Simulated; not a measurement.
# Si: Li interstitial

What does a Li interstitial cost in Si, and how do its neighbours move? It is set in a cell of 32 host atoms.

Method: DFT PBE, scalar-relativistic, plane waves, PAW.

## Step 1: The structure to begin with

Symmetry: Fd-3m, No. 227, cubic system. The conventional cell has a = 5.444 Å, b = 5.444 Å, c = 5.444 Å, α = 90.00°, β = 90.00°, γ = 90.00°. Around Si (site symmetry -43m) lie 4 Si at 2.36 Å.

Structure file:

```cif
data_structure
_symmetry_space_group_name_H-M 'Fd-3m:1'
_symmetry_Int_Tables_number 227
_cell_length_a 5.4437
_cell_length_b 5.4437
_cell_length_c 5.4437
_cell_angle_alpha 90.000
_cell_angle_beta 90.000
_cell_angle_gamma 90.000
_cell_volume 161.32
loop_
_atom_site_label
_atom_site_type_symbol
_atom_site_symmetry_multiplicity
_atom_site_Wyckoff_symbol
_atom_site_fract_x
_atom_site_fract_y
_atom_site_fract_z
_atom_site_occupancy
Si1 Si 8 a 0.25000 0.25000 0.25000 1
```

The structure comes from the Materials Project (structure only).

## Step 2: Probe: one point at the start

input.yaml

```yaml
crystal:
  lattice:
    - [0.0, 2.72185119, 2.72185119]
    - [2.72185119, 0.0, 2.72185119]
    - [2.72185119, 2.72185119, 0.0]
  atoms:
    - { symbol: Si, position: [0.75, 0.75, 0.75] }
    - { symbol: Si, position: [0.5, 0.5, 0.5] }
basis:
  ecutwfc: 420
kpoints:
  mp_grid: { grid: [6, 6, 6] }
hamiltonian:
  xc: pbe
scf:
  occupations: { method: gaussian, width: 0.1 }
output:
  forces: true
  stress: true
  eigenvalues: true
```

Launch:

```console
$ dft run input.yaml --threads 4 --pin off --max-ram 8192MiB --backend cpu --events-out ev --progress --plain --runs-dir out
```

What it wrote (excerpt; [...] marks lines left out):

```text
Warning: RAYON_NUM_THREADS=4 ignored (pool sized by the plan → 4); use --threads N
[...]
Pseudopotentials: kind: paw
Pseudopotential: Si, paw, valence charge 4, recommended cutoff 420 eV (normal), Si.paw
Functional definition: PBE
[...]
Crystal: 2 atoms, lattice volume = 40.330 Å³
Basis set: ecut = 420 eV, 749 PW (Γ), exchange–correlation on 54×54×54 points (8 copies of the dense FFT grid, shifted against one another)
Bands: 8, of which v1, the nominal top of the filled ones, is band 4 counted from 1 (3 counted from 0)
Symmetry: 48 space group operations
Space group: Fd-3m (ITA 227), of the structure as read, at distance tolerance 3.4e-5 Å
k-points: 16 of 216
[...]
SCF iter   6: F=-1271.594045 eV  HF=-1271.594045 eV  |F-HF|=2.50e-12  |Δ(HF+E_count)|=   1.05e-9  Δρ=7.87e-8  dr2=1.43e-12  ethr=3.87e-12  ⟨swp⟩=1.0  Hψ=384  notcnv=0
[...]
SCF converged after 6 iterations
Free energy (F): -1271.594045 eV
[...]
E sigma→0 (E₀):  -1271.594045 eV
Fermi energy:    6.515569 eV
[...]
--- Forces (eV/Å), atoms counted from 1 ---
  atom   1  Si    -0.00000000    -0.00000000    -0.00000000
  atom   2  Si    -0.00000000     0.00000000    -0.00000000
[...]
--- Stress (GPa, compression-positive) ---
        1.405458      -0.000000      -0.000000
       -0.000000       1.405458       0.000000
        0.000000      -0.000000       1.405458
  P = ⅓ Tr σ = 1.4055 GPa (14.055 kbar)
--- Band table (eV; the first three rows and the last of 16) ---
  k-point 0: bands = ["-5.7515", "6.1624", "6.1624", "6.1624", "8.7170", "8.7170", "8.7170", "9.4446"]
[...]
```

Run time: 0.49 s. Hardware: 4 threads of AMD EPYC 7R43 (Zen 3), shared host; peak memory 0.32 GiB.

Read-out: pressure 1.4 GPa, largest force 0.00 eV/Å, gap on this mesh 0.72 eV. The gap decides the next run's mesh: 8×8×8 points and a smearing of 0.02 eV.

## Step 3: The relaxation

input.yaml, as its differences from that of step 2:

```diff
@@ -11,3 +11,3 @@
 kpoints:
-  mp_grid: { grid: [6, 6, 6] }
+  mp_grid: { grid: [8, 8, 8] }
 hamiltonian:
@@ -15,3 +15,3 @@
 scf:
-  occupations: { method: gaussian, width: 0.1 }
+  occupations: { method: gaussian, width: 0.02 }
 output:
@@ -20 +20,10 @@
   eigenvalues: true
+  write_density: true
+  write_potential: true
+  elf: true
+  volumetric_format: npy
+relax:
+  adjacent_minimum: "off"
+  f_tol: 0.005
+  max_steps: 80
+  cell: { stress_tol: 0.05 }
```

Launch:

```console
$ dft run input.yaml --threads 4 --pin off --max-ram 8192MiB --backend cpu --events-out ev --progress --plain --runs-dir out
```

What it wrote:

```text
Warning: RAYON_NUM_THREADS=4 ignored (pool sized by the plan → 4); use --threads N
Engine: dft, x86_64-unknown-linux-gnu
Pseudopotentials: kind: paw
Pseudopotential: Si, paw, valence charge 4, recommended cutoff 420 eV (normal), Si.paw
Functional definition: PBE
  parameter kappa = 0.804
  parameter beta = 0.06672455060314922
  exchange = pbe_x(kappa = kappa, mu = beta*pi^2/3)
  correlation = pbe_c(beta = beta)
Crystal: 2 atoms, lattice volume = 40.330 Å³
Basis set: ecut = 420 eV, 749 PW (Γ), exchange–correlation on 54×54×54 points (8 copies of the dense FFT grid, shifted against one another)
Bands: 8, of which v1, the nominal top of the filled ones, is band 4 counted from 1 (3 counted from 0)
Symmetry: 48 space group operations
Space group: Fd-3m (ITA 227), of the structure as read, at distance tolerance 3.4e-5 Å
k-points: 29 of 512
Non-local potential: Si, projectors of the file, l = 0: 2, l = 1: 2, l = 2: 2
PAW form: soft (Blöchl's): semilocal exchange-correlation on the pseudo side does not see the compensation charge
PAW one-centre angular grid: Si, 110 points (default); XC on 64 Gauss nodes
Initial density: superposition of atomic densities (neutral atoms: chi_scale 0, normalization atom), corrected by the library's trained network
Initial wavefunctions: pseudopotential atomic-orbital guess
Functional: x = pbe(κ = 0.804, μ = 0.2195149727645171), c = pbe(β = 0.06672455060314922)
SCF iter   1: F=—  HF=-1271.613621 eV  |F-HF|=—  |Δ(HF+E_count)|=         —  Δρ=1.14e-3  dr2=2.88e-4  ethr=1.77e-3  ⟨swp⟩=6.2  Hψ=2108  notcnv=0
preconditioner: auto → none  [insulator: Δε(μ)=0.625 eV  Ē_g=9.448 eV  σ=0.020 eV  W_gap=1.00  n_scr=8 (ndim 8)  ℏωp=16.5 eV  f_vac=0.000  D(μ)=0.00/eV (n_scr^D=0)  ε∞_Penn≈4.1]
SCF iter   2: F=—  HF=-1271.613992 eV  |F-HF|=—  |Δ(HF+E_count)|=   3.71e-4  Δρ=4.77e-4  dr2=4.71e-5  ethr=3.60e-6  ⟨swp⟩=2.1  Hψ=603  notcnv=0
SCF iter   3: F=—  HF=-1271.614035 eV  |F-HF|=—  |Δ(HF+E_count)|=   4.25e-5  Δρ=9.18e-5  dr2=2.16e-6  ethr=5.89e-7  ⟨swp⟩=2.1  Hψ=349  notcnv=0
SCF iter   4: F=—  HF=-1271.614036 eV  |F-HF|=—  |Δ(HF+E_count)|=   1.30e-6  Δρ=1.99e-5  dr2=1.20e-7  ethr=2.70e-8  ⟨swp⟩=2.0  Hψ=348  notcnv=0
iter 5 did not close the SCF: its close was put off for the readings that it lacked (scf_convergence_deferred on its scf_iter line)
SCF iter   5: F=-1271.614036 eV  HF=-1271.614036 eV  |F-HF|=8.10e-10  |Δ(HF+E_count)|=   2.67e-8  Δρ=2.52e-6  dr2=1.16e-9  ethr=1.50e-9  ⟨swp⟩=2.0  Hψ=348  notcnv=0
SCF iter   6: F=-1271.614036 eV  HF=-1271.614036 eV  |F-HF|=3.41e-12  |Δ(HF+E_count)|=   1.01e-9  Δρ=3.09e-7  dr2=2.41e-11  ethr=1.45e-11  ⟨swp⟩=4.2  Hψ=1062  notcnv=0
SCF 1 converged in 6 iterations: F = -1271.614036 eV  dr2 = 2.41e-11
relax step   1: F+E_penalty+E_count = -1271.61403627 eV  Δ(F+E_penalty+E_count) = +0.000e0 eV  max|allowed force component| = 2.313e-17 eV/Å  Δτ_max = 0.0000 Å  P = +1.343 GPa  Ω = 40.330 Å³  (6 SCF iters, dr2 threshold 1.00e-7 eV, accepted)
Crystal: 2 atoms, lattice volume = 40.778 Å³
Basis set: ecut = 420 eV, 821 PW (Γ), exchange–correlation on 54×54×54 points (8 copies of the dense FFT grid, shifted against one another)
Initial density: handed on by an earlier stage of this run
Initial wavefunctions: those handed on with the density
iter 1 solved again at ethr=2.76e-6 eV; its pass at ethr=3.10e-3 eV (dr2=2.21e-4 eV) is discarded
SCF iter   1: F=—  HF=-1271.616351 eV  |F-HF|=—  |Δ(HF+E_count)|=         —  Δρ=6.30e-4  dr2=2.28e-4  ethr=2.76e-6  ⟨swp⟩=2.7  Hψ=2163  notcnv=0
preconditioner: auto → none  [insulator: Δε(μ)=0.638 eV  Ē_g=9.393 eV  σ=0.020 eV  W_gap=1.00  n_scr=8 (ndim 8)  ℏωp=16.4 eV  f_vac=0.000  D(μ)=0.00/eV (n_scr^D=0)  ε∞_Penn≈4.1]
SCF iter   2: F=—  HF=-1271.616292 eV  |F-HF|=—  |Δ(HF+E_count)|=   5.85e-5  Δρ=2.52e-4  dr2=3.25e-5  ethr=2.76e-6  ⟨swp⟩=1.3  Hψ=254  notcnv=0
SCF iter   3: F=—  HF=-1271.616284 eV  |F-HF|=—  |Δ(HF+E_count)|=   8.61e-6  Δρ=2.76e-5  dr2=2.29e-7  ethr=4.06e-7  ⟨swp⟩=2.1  Hψ=348  notcnv=0
SCF iter   4: F=-1271.616284 eV  HF=-1271.616284 eV  |F-HF|=5.56e-9  |Δ(HF+E_count)|=   2.34e-7  Δρ=2.83e-6  dr2=2.47e-9  ethr=2.50e-9  ⟨swp⟩=9.0  Hψ=1680  notcnv=0
SCF 2 converged in 4 iterations: F = -1271.616284 eV  dr2 = 2.47e-9
relax step   2: F+E_penalty+E_count = -1271.61628412 eV  Δ(F+E_penalty+E_count) = -2.248e-3 eV  max|allowed force component| = 9.252e-17 eV/Å  Δτ_max = 0.0000 Å  P = +0.318 GPa  Ω = 40.778 Å³  energy of the carried Pulay correction = -6.220e-5 eV  (4 SCF iters, dr2 threshold 2.00e-7 eV, accepted)
Crystal: 2 atoms, lattice volume = 40.919 Å³
iter 1 solved again at ethr=2.67e-7 eV; its pass at ethr=3.10e-3 eV (dr2=2.14e-5 eV) is discarded
SCF iter   1: F=—  HF=-1271.616418 eV  |F-HF|=—  |Δ(HF+E_count)|=         —  Δρ=1.95e-4  dr2=2.21e-5  ethr=2.67e-7  ⟨swp⟩=2.2  Hψ=2114  notcnv=0
preconditioner: auto → none  [insulator: Δε(μ)=0.647 eV  Ē_g=9.377 eV  σ=0.020 eV  W_gap=1.00  n_scr=8 (ndim 8)  ℏωp=16.4 eV  f_vac=0.000  D(μ)=0.00/eV (n_scr^D=0)  ε∞_Penn≈4.1]
SCF iter   2: F=—  HF=-1271.616408 eV  |F-HF|=—  |Δ(HF+E_count)|=   9.73e-6  Δρ=7.88e-5  dr2=3.20e-6  ethr=2.67e-7  ⟨swp⟩=1.3  Hψ=254  notcnv=0
SCF iter   3: F=-1271.616408 eV  HF=-1271.616408 eV  |F-HF|=2.12e-8  |Δ(HF+E_count)|=   5.00e-7  Δρ=8.73e-6  dr2=2.27e-8  ethr=2.50e-9  ⟨swp⟩=6.4  Hψ=1360  notcnv=0
SCF 3 converged in 3 iterations: F = -1271.616408 eV  dr2 = 2.27e-8
relax step   3: F+E_penalty+E_count = -1271.61640766 eV  Δ(F+E_penalty+E_count) = -1.235e-4 eV  max|allowed force component| = 4.163e-17 eV/Å  Δτ_max = 0.0000 Å  P = +0.007 GPa  Ω = 40.919 Å³  energy of the carried Pulay correction = -8.164e-5 eV  (3 SCF iters, dr2 threshold 2.00e-7 eV, accepted)
Initial wavefunctions: pseudopotential atomic-orbital guess (no wavefunctions were taken with the density)
iter 1 solved again at ethr=1.03e-7 eV; its pass at ethr=3.10e-3 eV (dr2=8.23e-6 eV) is discarded
SCF iter   1: F=—  HF=-1271.616503 eV  |F-HF|=—  |Δ(HF+E_count)|=         —  Δρ=1.30e-5  dr2=2.64e-8  ethr=1.03e-7  ⟨swp⟩=3.0  Hψ=2827  notcnv=0
preconditioner: auto → none  [insulator: Δε(μ)=0.649 eV  Ē_g=9.378 eV  σ=0.020 eV  W_gap=1.00  n_scr=8 (ndim 8)  ℏωp=16.4 eV  f_vac=0.000  D(μ)=0.00/eV (n_scr^D=0)  ε∞_Penn≈4.1]
SCF iter   2: F=—  HF=-1271.616497 eV  |F-HF|=—  |Δ(HF+E_count)|=   6.02e-6  Δρ=6.67e-6  dr2=7.32e-9  ethr=3.30e-10  ⟨swp⟩=2.5  Hψ=354  notcnv=0
SCF iter   3: F=—  HF=-1271.616497 eV  |F-HF|=—  |Δ(HF+E_count)|=   4.26e-8  Δρ=4.47e-7  dr2=5.08e-11  ethr=9.15e-11  ⟨swp⟩=2.0  Hψ=347  notcnv=0
SCF iter   4: F=-1271.616497 eV  HF=-1271.616497 eV  |F-HF|=9.32e-12  |Δ(HF+E_count)|=  3.66e-11  Δρ=1.51e-7  dr2=3.59e-12  ethr=1.00e-12  ⟨swp⟩=5.9  Hψ=918  notcnv=0
SCF 4 converged in 4 iterations: F = -1271.616497 eV  dr2 = 3.59e-12
relax step   4: F+E_penalty+E_count = -1271.61649663 eV  Δ(F+E_penalty+E_count) = -8.897e-5 eV  max|allowed force component| = 2.313e-17 eV/Å  Δτ_max = 0.0000 Å  P = +0.012 GPa  Ω = 40.919 Å³  stress off target by 1.15e-2 GPa  SCF on the basis re-selected at this cell (its energy is not comparable with the rows above)  (4 SCF iters)
basis re-selected at this cell: Δ(F+E_penalty+E_count) = -8.897e-5 eV, ΔP = +0.004 GPa vs the last step (what re-selecting the basis moved, of the pressure what is left beyond the Pulay correction that the steps carried, after the strain that the cell walked since its last selection, with what the two solves' SCF thresholds leave and, on support functions, any second-order correction that the steps lacked; it is no measure of the basis error at this ecutwfc). This SCF's stress stands 1.15e-2 GPa from its target on what of the cell is left free (relax.cell.stress_tol is 5.00e-2 GPa) and its largest allowed force component is 2.31e-17 eV/Å (relax.f_tol is 5.00e-3 eV/Å): within both
SCF converged after 4 iterations
Free energy (F): -1271.616497 eV
Harris-Foulkes:  -1271.616497 eV  (|F-HF|=9.32e-12)
Internal energy: -1271.616497 eV  (E = F + TS)
E sigma→0 (E₀):  -1271.616497 eV
Fermi energy:    6.329239 eV
--- Per-component energies (eV) ---
  E_band       = 8.031160
  E_kinetic    = 80.156527
  E_local      = -56.161366  (includes V_loc(G=0)·N_el)
  E_nonlocal   = 51.743674
  E_hartree    = 15.187325
  E_xc         = -110.122673
  E_vxc        = -93.154806  (∫ρ·V_xc dr)
  E_paw        = -1025.533991  (= ΣΔE_a)
  E_vpaw       = -4.927528  (= ΣTr[D̂ρ^β])
  E_aug_tail   = 0.000013  (compensation charges beyond the density's cutoff)
  E_ewald      = -226.886004
  E_smearing   = -0.000000  (= −TS)
  E_closure    = 0.000000  (closes the sum)
  Σ components = -1271.616497   (vs F -1271.616497, Δ=0.00e0)
--- Forces (eV/Å), atoms counted from 1 ---
  atom   1  Si    -0.00000000    -0.00000000     0.00000000
  atom   2  Si     0.00000000    -0.00000000    -0.00000000
  max |Σ_I F_I| component: 2.54e-17 eV/Å
--- Stress (GPa, compression-positive) ---
        0.011542      -0.000000      -0.000000
       -0.000000       0.011542      -0.000000
       -0.000000      -0.000000       0.011542
  P = ⅓ Tr σ = 0.0115 GPa (0.115 kbar)
--- Band table (eV; the first three rows and the last of 29) ---
  k-point 0: bands = ["-5.8086", "6.0052", "6.0052", "6.0052", "8.5564", "8.5564", "8.5564", "9.1216"]
  k-point 1: bands = ["-5.6083", "4.4126", "5.7223", "5.7223", "8.4404", "8.9720", "8.9720", "10.5251"]
  k-point 2: bands = ["-5.0242", "2.1175", "5.2593", "5.2593", "7.9566", "9.4903", "9.4903", "12.7442"]
  k-point 28: bands = ["-1.5884", "-1.5884", "2.2449", "2.2449", "10.2743", "10.2743", "10.9285", "10.9285"]
--- Relaxed structure (3 steps of the walk, 3 accepted, 1 SCFs on fresh bases) ---
  F+E_penalty+E_count = -1271.61649663 eV   max|allowed force component| = 2.313e-17 eV/Å   (the final SCF, on the basis selected at the relaxed cell)
  cell:  # Å, volume = 40.9189 Å³
    - [-1.019074406579118e-34, 2.7350468777695607, 2.7350468777695607]
    - [2.7350468777695607, -2.547686016447795e-35, 2.7350468777695607]
    - [2.7350468777695607, 2.7350468777695607, 3.3119918213821335e-34]
  atoms:
    - { symbol: Si, position: [0.7499999999999999, 0.7499999999999999, 0.7499999999999999] }
    - { symbol: Si, position: [0.5, 0.5, 0.5] }
```

It took 1.8 s on 4 threads of AMD EPYC 7R43 (Zen 3), shared host; peak memory 0.35 GiB.

Step by step:

```
step  E - E(step 1) (eV/cell)  largest force component (eV/Å)  pressure (GPa)  volume (Å³)
   1                   0.0000                          0.0000            1.34        40.33
   2                  -0.0022                          0.0000            0.32        40.78
   3                  -0.0024                          0.0000            0.01        40.92
   4                  -0.0025                          0.0000            0.01        40.92
```

Step 1 is the start. Step 4 repeats the geometry before it on a plane-wave basis chosen anew for that cell, so its energy need not be comparable with the rows above.

Lengths and angles in the start's conventional setting:

|  | before | after | change |
| --- | --- | --- | --- |
| a (Å) | 5.444 | 5.470 | +0.5 % |
| b (Å) | 5.444 | 5.470 | +0.5 % |
| c (Å) | 5.444 | 5.470 | +0.5 % |
| volume (Å³/atom) | 20.16 | 20.46 | +1.5 % |
| shortest distance (Å) | 2.357 | 2.369 | +0.5 % |
| space group (0.01 Å) | Fd-3m | Fd-3m | same |

The run keeps the 48 symmetry operations of the start, so it could not have lowered the symmetry.

Axes a, b and c in the maps are those of this run's conventional cell (a, b, c = 5.470, 5.470, 5.470 Å).

Density in a lattice plane of the grid's cell (edges 5.47 and 5.47 Å, at 0.000 of the third edge), which holds Si.

Ten even steps from ' ' (0.02 e/Å³) to '@' (0.39 e/Å³):
```
        ..::--**%%@@##==::==##@@%%**--::..      
        ..::--++%%@@@@%%##%%@@@@%%++--::..      
    ....::::--++##%%@@@@@@@@@@%%##++--::::....  
..::::::::----==++**************++==----::::::::
------------------------------------------------
********++==----::::::::..::::::::----==++******
@@@@@@%%##++--::::....      ....::::--++##%%@@@@
##%%@@@@%%++--::..              ..::--++%%@@@@%%
::==##@@%%**--::..              ..::--**%%@@##==
  ::++%%%%**--::..              ..::--**%%%%++::
::==##@@%%**--::..              ..::--**%%@@##==
##%%@@@@%%++--::..              ..::--++%%@@@@%%
@@@@@@%%##++--::::....      ....::::--++##%%@@@@
********++==----::::::::..::::::::----==++******
------------------------------------------------
..::::::::----==++**************++==----::::::::
    ....::::--++##%%@@@@@@@@@@%%##++--::::....  
        ..::--++%%@@@@%%##%%@@@@%%++--::..      
        ..::--**%%@@##==::==##@@%%**--::..      
        ..::--**%%%%++::  ::++%%%%**--::..      
```
Columns run along the first of these edges and rows up along the second, over one cell in 24 and 20 even steps from the bottom left corner. Atoms in the plane (fractional): Si at (0.00, 0.50), Si at (0.50, 0.00).

ELF in the same plane.

Ten even steps from ' ' (0.01) to '@' (0.79):
```
        ..--**%%%%##++------++##%%%%**--..      
      ..::==**%%@@@@##++==++##@@@@%%**==::..    
......::--==**%%@@@@@@%%##%%@@@@@@%%**==--::....
------====++**##%%@@%%%%##%%%%@@%%##**++====----
++**********++**********++**********++**********
##%%%%@@%%##**++====----------====++**##%%@@%%%%
##%%@@@@@@%%**==--::..........::--==**%%@@@@@@%%
==++##@@@@%%**==::..          ..::==**%%@@@@##++
----++##%%%%**--..              ..--**%%%%##++--
**==--**%%##++--..              ..--++##%%**--==
----++##%%%%**--..              ..--**%%%%##++--
==++##@@@@%%**==::..          ..::==**%%@@@@##++
##%%@@@@@@%%**==--::..........::--==**%%@@@@@@%%
##%%%%@@%%##**++====----------====++**##%%@@%%%%
++**********++**********++**********++**********
------====++**##%%@@%%%%##%%%%@@%%##**++====----
......::--==**%%@@@@@@%%##%%@@@@@@%%**==--::....
      ..::==**%%@@@@##++==++##@@@@%%**==::..    
        ..--**%%%%##++------++##%%%%**--..      
        ..--++##%%**--==**==--**%%##++--..      
```
Columns run along the first of these edges and rows up along the second, over one cell in 24 and 20 even steps from the bottom left corner. Atoms in the plane (fractional): Si at (0.00, 0.50), Si at (0.50, 0.00).

Both are smooth fields of the valence electrons: close to the nuclei they are not physical.

Outside the cores ELF peaks at 0.95 on the Si–Si line, 1.0 Å from Si.

## Step 4: Band edges over the zone of the host

input.yaml

```yaml
crystal:
  lattice:
    - [0.0, 2.7350468778, 2.7350468778]
    - [2.7350468778, 0.0, 2.7350468778]
    - [2.7350468778, 2.7350468778, 0.0]
  atoms:
    - { symbol: Si, position: [0.75, 0.75, 0.75] }
    - { symbol: Si, position: [0.5, 0.5, 0.5] }
basis:
  ecutwfc: 420
  xc_grid: 2
kpoints:
  mp_grid: { grid: [8, 8, 8] }
  band_path: { path: [VBM, CBM], npoints: 2 }
hamiltonian:
  xc: pbe
scf:
  occupations: { method: gaussian, width: 0.01 }
output:
  forces: true
  stress: true
  eigenvalues: true
```

Launch:

```console
$ dft run input.yaml --threads 4 --pin off --max-ram 8192MiB --backend cpu --events-out ev --progress --plain --runs-dir out
```

What it wrote (excerpt; [...] marks lines left out):

```text
[...]
SCF converged after 6 iterations
Free energy (F): -1271.616497 eV
[...]
E sigma→0 (E₀):  -1271.616497 eV
Fermi energy:    6.329399 eV
[...]
--- Forces (eV/Å), atoms counted from 1 ---
  atom   1  Si     0.00000000    -0.00000000    -0.00000000
  atom   2  Si     0.00000000    -0.00000000    -0.00000000
[...]
--- Stress (GPa, compression-positive) ---
        0.011548      -0.000000      -0.000000
        0.000000       0.011548       0.000000
       -0.000000      -0.000000       0.011548
  P = ⅓ Tr σ = 0.0115 GPa (0.115 kbar)
--- Band table (eV; the first three rows and the last of 29) ---
  k-point 0: bands = ["-5.8086", "6.0052", "6.0052", "6.0052", "8.5564", "8.5564", "8.5564", "9.1216"]
[...]
```

It took 1.8 s on 4 threads of AMD EPYC 7R43 (Zen 3), shared host; peak memory 0.33 GiB.

Valence top (0.000, 0.000, 0.000), conduction bottom (0.000, 0.419, 0.419) in fractional k; the gap is 0.608 eV.

(Continued in part 2 of 3.)
